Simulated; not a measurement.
# ZnSe₂: energy over volume and cell shape, part 4 of 4

A grid of calculations on ZnSe₂ (Pa-3, No. 205; 12 atoms in the cell), to see where the energy is lowest and how it rises around there.

DFT PBE, scalar-relativistic, plane waves, PAW.

### 10 Grid point (23.19 Å³, 1.000)

input.yaml reads:

```yaml
crystal:
  lattice:
    - [6.5288969836, 0.0, 0.0]
    - [0.0, 6.5288969836, 0.0]
    - [0.0, 0.0, 6.5288969836]
  atoms:
    - { symbol: Zn, position: [0.5, 0.5, 0.0] }
    - { symbol: Zn, position: [0.5, 0.0, 0.5] }
    - { symbol: Zn, position: [0.0, 0.5, 0.5] }
    - { symbol: Zn, position: [0.0, 0.0, 0.0] }
    - { symbol: Se, position: [0.108628966, 0.891371034, 0.391371034] }
    - { symbol: Se, position: [0.891371034, 0.391371034, 0.108628966] }
    - { symbol: Se, position: [0.391371034, 0.108628966, 0.891371034] }
    - { symbol: Se, position: [0.608628966, 0.608628966, 0.608628966] }
    - { symbol: Se, position: [0.891371034, 0.108628966, 0.608628966] }
    - { symbol: Se, position: [0.108628966, 0.608628966, 0.891371034] }
    - { symbol: Se, position: [0.608628966, 0.891371034, 0.108628966] }
    - { symbol: Se, position: [0.391371034, 0.391371034, 0.391371034] }
basis:
  ecutwfc: 520.0
kpoints:
  mp_grid: { grid: [6, 6, 6] }
hamiltonian:
  xc: pbe
  pseudopotentials: { kind: paw, paw: { folder: soft_1 } }
scf:
  occupations: { method: gaussian, width: 0.05 }
output:
  forces: true
  stress: true
  eigenvalues: true
  write_density: true
  write_potential: true
  elf: true
  volumetric_format: npy
```

Command:

```
dft run input.yaml --threads 4 --pin off --max-ram 8192MiB --backend cpu --events-out ev --progress --plain --runs-dir out
```

Output, shortened:

```text
[...]
SCF converged after 10 iterations
Free energy (F): -57032.508685 eV
[...]
E sigma→0 (E₀):  -57032.508685 eV
Fermi energy:    7.799078 eV
[...]
--- Forces (eV/Å), atoms counted from 1 ---
  atom   1  Zn     0.00000000    -0.00000000    -0.00000000
  atom   2  Zn     0.00000000    -0.00000000     0.00000000
  atom   3  Zn     0.00000000    -0.00000000    -0.00000000
[...]
  atom   5  Se    -0.21125489     0.21125489     0.21125489
  atom   6  Se     0.21125489     0.21125489    -0.21125489
  atom   7  Se     0.21125489    -0.21125489     0.21125489
  atom   8  Se    -0.21125489    -0.21125489    -0.21125489
[...]
--- Stress (GPa, compression-positive) ---
       -4.170418       0.000000       0.000000
        0.000000      -4.170418       0.000000
        0.000000       0.000000      -4.170418
  P = ⅓ Tr σ = -4.1704 GPa (-41.704 kbar)
--- Band table (eV; the first three rows and the last of 24) ---
[...]
```

Wall time 18 s (4 threads of AMD EPYC 7B13 (Zen 3), shared host); peak memory 1.6 GiB.

Density in a lattice plane of the grid's cell (edges 6.53 and 6.53 Å, at 0.000 of the third edge), which holds Zn.

Ten even steps from '0' (0.05 e/Å³) to '9' (46.66 e/Å³):
```
310000000000000000000001
000000000000000000000000
000000000000000000000000
000000000000000000000000
000000000000000000000000
000000000000000000000000
000000000000000000000000
000000000000000000000000
000000000001310000000000
000000000004840000000000
000000000001310000000000
000000000000000000000000
000000000000000000000000
000000000000000000000000
000000000000000000000000
000000000000000000000000
000000000000000000000000
000000000000000000000000
310000000000000000000001
940000000000000000000004
```
Columns run along the first of these edges and rows up along the second, over one cell in 24 and 20 even steps from the bottom left corner. Atoms in the plane (fractional): Zn at (0.50, 0.50), Zn at (0.00, 0.00).

ELF in the same plane.

Ten even steps from '0' (0.00) to '9' (0.83):
```
000125899878876555421100
011136999888764322111111
111136999998863100012211
321124899999863100135654
742002579998742002579998
863100135654321114899999
863100012221111136999998
764321111111111126999888
876555421100000125899878
887788741100000114788778
887899852100000112455567
788899962111111111112346
889999963111112221000136
899999841112345653100136
789997520024789997520024
345653100136899999842112
111221000136889999963111
011111122346788899963111
000112455567887899852100
000114788778887788741100
```
Columns run along the first of these edges and rows up along the second, over one cell in 24 and 20 even steps from the bottom left corner. Atoms in the plane (fractional): Zn at (0.50, 0.50), Zn at (0.00, 0.00).

Both are smooth fields of the valence electrons: close to the nuclei they are not physical.

Maxima of ELF outside the ion cores: 0.86 on the Se–Zn line, 1.0 Å from Se; 0.70 on the Se–Se line, 1.2 Å from Se.

Energy on the map's scale: 24 meV/atom.

### 11 Point (21.47 Å³, 0.942)

Edit input.yaml of step 10 so:

```diff
@@ -2,5 +2,5 @@
   lattice:
-    - [6.5288969836, 0.0, 0.0]
-    - [0.0, 6.5288969836, 0.0]
-    - [0.0, 0.0, 6.5288969836]
+    - [6.4927305174, 0.0, 0.0]
+    - [0.0, 6.4927305174, 0.0]
+    - [0.0, 0.0, 6.1129057821]
   atoms:
@@ -31,5 +31 @@
   eigenvalues: true
-  write_density: true
-  write_potential: true
-  elf: true
-  volumetric_format: npy
```

Command:

```
dft run input.yaml --threads 4 --pin off --max-ram 8192MiB --backend cpu --events-out ev --progress --plain --runs-dir out
```

Output, shortened:

```text
[...]
SCF converged after 10 iterations
Free energy (F): -57032.740701 eV
[...]
E sigma→0 (E₀):  -57032.740701 eV
Fermi energy:    9.031108 eV
[...]
--- Forces (eV/Å), atoms counted from 1 ---
  atom   1  Zn     0.00000000    -0.00000000     0.00000000
  atom   2  Zn     0.00000000     0.00000000    -0.00000000
  atom   3  Zn     0.00000000    -0.00000000     0.00000000
  atom   4  Zn    -0.00000000     0.00000000    -0.00000000
  atom   5  Se    -0.04003871     0.07364591    -0.07036104
  atom   6  Se     0.04003871     0.07364591     0.07036104
  atom   7  Se     0.04003871    -0.07364591    -0.07036104
  atom   8  Se    -0.04003871    -0.07364591     0.07036104
[...]
--- Stress (GPa, compression-positive) ---
       -0.349885       0.000000       0.000000
        0.000000      -0.333297       0.000000
        0.000000       0.000000       1.460525
  P = ⅓ Tr σ = 0.2591 GPa (2.591 kbar)
--- Band table (eV; the first three rows and the last of 64) ---
[...]
```

Run time: 35 s. Hardware: 4 threads of AMD EPYC 7B13 (Zen 3), shared host; peak memory 2.1 GiB.

On the map this point reads 4.7 meV/atom.

### 12 Changing settings: basis.precision f64, eigensolver.kind davidson

Edit input.yaml of step 11 so:

```diff
@@ -20,2 +20,3 @@
   ecutwfc: 520.0
+  precision: f64
 kpoints:
@@ -27,5 +28,6 @@
   occupations: { method: gaussian, width: 0.05 }
+  eigensolver: { kind: davidson }
 output:
   forces: true
+  eigenvalues: true
   stress: true
-  eigenvalues: true
```

Command:

```
dft run input.yaml --threads 4 --pin off --max-ram 8192MiB --backend cpu --events-out ev --progress --plain --runs-dir out
```

Output, shortened:

```text
Warning: RAYON_NUM_THREADS=4 ignored (pool sized by the plan → 4); use --threads N
[...]
Pseudopotentials: kind: paw
Pseudopotential: Zn, paw, valence charge 12, recommended cutoff 420 eV (normal), <dir>
Pseudopotential: Se, paw, valence charge 16, recommended cutoff 420 eV (normal), <dir>
Functional definition: PBE
[...]
Crystal: 12 atoms, lattice volume = 257.693 Å³
[...]
  atom   5  Se    -0.04003505     0.07364223    -0.07036504
  atom   6  Se     0.04003505     0.07364223     0.07036504
  atom   7  Se     0.04003505    -0.07364223    -0.07036504
  atom   8  Se    -0.04003505    -0.07364223     0.07036504
[...]
--- Stress (GPa, compression-positive) ---
       -0.349887       0.000000       0.000000
        0.000000      -0.333298       0.000000
        0.000000       0.000000       1.460527
  P = ⅓ Tr σ = 0.2591 GPa (2.591 kbar)
--- Band table (eV; the first three rows and the last of 64) ---
[...]
```

It took 63 s on 4 threads of AMD EPYC 7B13 (Zen 3), shared host; peak memory 1.9 GiB.

| run | ending | energy change | pressure (GPa) | gap (eV) | force (eV/Å) | cycles | time |
| --- | --- | --- | --- | --- | --- | --- | --- |
| step 11 | converged | 0 | 0.3 | 0.71 | 0.11 | 10 | 35 s |
| variant | converged | 0.0 meV/atom | 0.3 | 0.71 | 0.11 | 10 | 63 s |

Energy and cycle count are those of the reference, so the change (arithmetic precision and solver) left the result and the number of cycles as they were. Cost: 63 s against 35 s.

### 13 Grid point (23.19 Å³, 1.128)

Edit input.yaml of step 11 so:

```diff
@@ -2,5 +2,5 @@
   lattice:
-    - [6.4927305174, 0.0, 0.0]
-    - [0.0, 6.4927305174, 0.0]
-    - [0.0, 0.0, 6.1129057821]
+    - [6.2715918105, 0.0, 0.0]
+    - [0.0, 6.2715918105, 0.0]
+    - [0.0, 0.0, 7.0756098806]
   atoms:
```

Command:

```
dft run input.yaml --threads 4 --pin off --max-ram 8192MiB --backend cpu --events-out ev --progress --plain --runs-dir out
```

Output, shortened:

```text
Warning: RAYON_NUM_THREADS=4 ignored (pool sized by the plan → 4); use --threads N
[...]
Pseudopotentials: kind: paw
Pseudopotential: Zn, paw, valence charge 12, recommended cutoff 420 eV (normal), <dir>
Pseudopotential: Se, paw, valence charge 16, recommended cutoff 420 eV (normal), <dir>
Functional definition: PBE
[...]
Crystal: 12 atoms, lattice volume = 278.304 Å³
[...]
  atom   5  Se    -0.21594389     0.09942260     0.46770522
  atom   6  Se     0.21594389     0.09942260    -0.46770522
  atom   7  Se     0.21594389    -0.09942260     0.46770522
  atom   8  Se    -0.21594389    -0.09942260    -0.46770522
[...]
--- Stress (GPa, compression-positive) ---
       -2.707191      -0.000000      -0.000000
       -0.000000      -2.647562      -0.000000
       -0.000000      -0.000000      -4.867697
  P = ⅓ Tr σ = -3.4075 GPa (-34.075 kbar)
--- Band table (eV; the first three rows and the last of 64) ---
[...]
```

Wall time 31 s (4 threads of AMD EPYC 7B13 (Zen 3), shared host); peak memory 2.2 GiB.

Energy on the map's scale: 35 meV/atom.

### 14 The run at (23.19 Å³, 0.942)

Edit input.yaml of step 13 so:

```diff
@@ -2,5 +2,5 @@
   lattice:
-    - [6.2715918105, 0.0, 0.0]
-    - [0.0, 6.2715918105, 0.0]
-    - [0.0, 0.0, 7.0756098806]
+    - [6.6614132213, 0.0, 0.0]
+    - [0.0, 6.6614132213, 0.0]
+    - [0.0, 0.0, 6.2717205478]
   atoms:
```

Command:

```
dft run input.yaml --threads 4 --pin off --max-ram 8192MiB --backend cpu --events-out ev --progress --plain --runs-dir out
```

Output, shortened:

```text
[...]
SCF converged after 10 iterations
Free energy (F): -57032.482604 eV
[...]
E sigma→0 (E₀):  -57032.482604 eV
Fermi energy:    7.807921 eV
[...]
--- Forces (eV/Å), atoms counted from 1 ---
  atom   1  Zn     0.00000000     0.00000000    -0.00000000
  atom   2  Zn     0.00000000     0.00000000    -0.00000000
  atom   3  Zn     0.00000000     0.00000000    -0.00000000
[...]
  atom   5  Se    -0.28083034     0.31140857     0.08496895
  atom   6  Se     0.28083034     0.31140857    -0.08496895
  atom   7  Se     0.28083034    -0.31140857     0.08496895
  atom   8  Se    -0.28083034    -0.31140857    -0.08496895
[...]
--- Stress (GPa, compression-positive) ---
       -4.227361      -0.000000      -0.000000
       -0.000000      -4.223599      -0.000000
       -0.000000      -0.000000      -3.423042
  P = ⅓ Tr σ = -3.9580 GPa (-39.580 kbar)
--- Band table (eV; the first three rows and the last of 64) ---
[...]
```

Wall time 32 s (4 threads of AMD EPYC 7B13 (Zen 3), shared host); peak memory 2.2 GiB.

Energy on the map's scale: 26 meV/atom.

### 15 The run at (23.19 Å³, 1.062)

Edit input.yaml of step 14 so:

```diff
@@ -2,5 +2,5 @@
   lattice:
-    - [6.6614132213, 0.0, 0.0]
-    - [0.0, 6.6614132213, 0.0]
-    - [0.0, 0.0, 6.2717205478]
+    - [6.3990869771, 0.0, 0.0]
+    - [0.0, 6.3990869771, 0.0]
+    - [0.0, 0.0, 6.7964702783]
   atoms:
```

Command:

```
dft run input.yaml --threads 4 --pin off --max-ram 8192MiB --backend cpu --events-out ev --progress --plain --runs-dir out
```

Output, shortened:

```text
[...]
SCF converged after 10 iterations
Free energy (F): -57032.480417 eV
[...]
E sigma→0 (E₀):  -57032.480417 eV
Fermi energy:    7.884035 eV
[...]
--- Forces (eV/Å), atoms counted from 1 ---
  atom   1  Zn    -0.00000000     0.00000000    -0.00000000
  atom   2  Zn    -0.00000000     0.00000000     0.00000000
  atom   3  Zn    -0.00000000     0.00000000     0.00000000
[...]
  atom   5  Se    -0.18832212     0.13860868     0.34748213
  atom   6  Se     0.18832212     0.13860868    -0.34748213
  atom   7  Se     0.18832212    -0.13860868     0.34748213
  atom   8  Se    -0.18832212    -0.13860868    -0.34748213
[...]
--- Stress (GPa, compression-positive) ---
       -3.675811       0.000000       0.000000
        0.000000      -3.673830       0.000000
        0.000000       0.000000      -4.555440
  P = ⅓ Tr σ = -3.9684 GPa (-39.684 kbar)
--- Band table (eV; the first three rows and the last of 64) ---
[...]
```

It took 32 s on 4 threads of AMD EPYC 7B13 (Zen 3), shared host; peak memory 2.2 GiB.

That is 26 meV/atom from the zero.

### 16 All points together

25 points were computed. Energies in meV/atom, from the relaxed crystal:

```tsv
c/a of the conventional cell ↓, volume per atom (Å³) →	18.04	19.76	21.47	23.19	24.91
1.128	199	64	20	35	88
1.062	165	40	5	26	84
1.000	153	32	0	24	84
0.942	165	40	5	26	84
0.886	202	66	21	35	86
```

The band gap on the k-mesh (eV) at each point:

```csv
"c/a of the conventional cell ↓, volume per atom (Å³) →",18.04,19.76,21.47,23.19,24.91
1.128,0.35,0.46,0.43,0.38,0.30
1.062,0.55,0.63,0.56,0.48,0.37
1.000,0.79,0.83,0.72,0.60,0.50
0.942,0.67,0.77,0.70,0.64,0.50
0.886,0.81,0.93,0.89,0.81,0.68
```

### 17 Results

What follows sums up all 4 parts.

| quantity | value |
| --- | --- |
| relaxed cell | a = 6.364 Å, b = 6.364 Å, c = 6.364 Å, α = 90.00°, β = 90.00°, γ = 90.00° |
| space group (0.01 Å) | Pa-3 (No. 205) |
| volume | 21.47 Å³/atom |
| lowest point | (21.47 Å³, 1.000), 0 meV/atom |
| highest computed point | (18.04 Å³, 0.886), 202 meV/atom above the lowest |
| band gap on the k-mesh (eV) | 0.30 at (24.91 Å³, 1.128) to 0.93 at (19.76 Å³, 0.886); 0.72 at the lowest point |
| time for all points | 13 min on 4 threads, shared host |
| step 5, run with dr2_threshold 1.0e-05, ecutwfc left out (against step 4) | +1.6 meV/atom |
| step 12, run with basis.precision f64, eigensolver.kind davidson (against step 11) | 0.0 meV/atom |

What this shows: Relaxation left the volume within 0.5 % of the start. The lowest computed point is at (21.47 Å³, 1.000), which is the relaxed crystal itself. The grid shows no other well, apart from its symmetry copies. The highest computed point, (18.04 Å³, 0.886), lies 202 meV/atom above the lowest. Round the minimum the two coordinates are nearly uncoupled.

These are semilocal Kohn-Sham gaps, which aren't the measured quantity. Such gaps usually fall short of the measured ones.
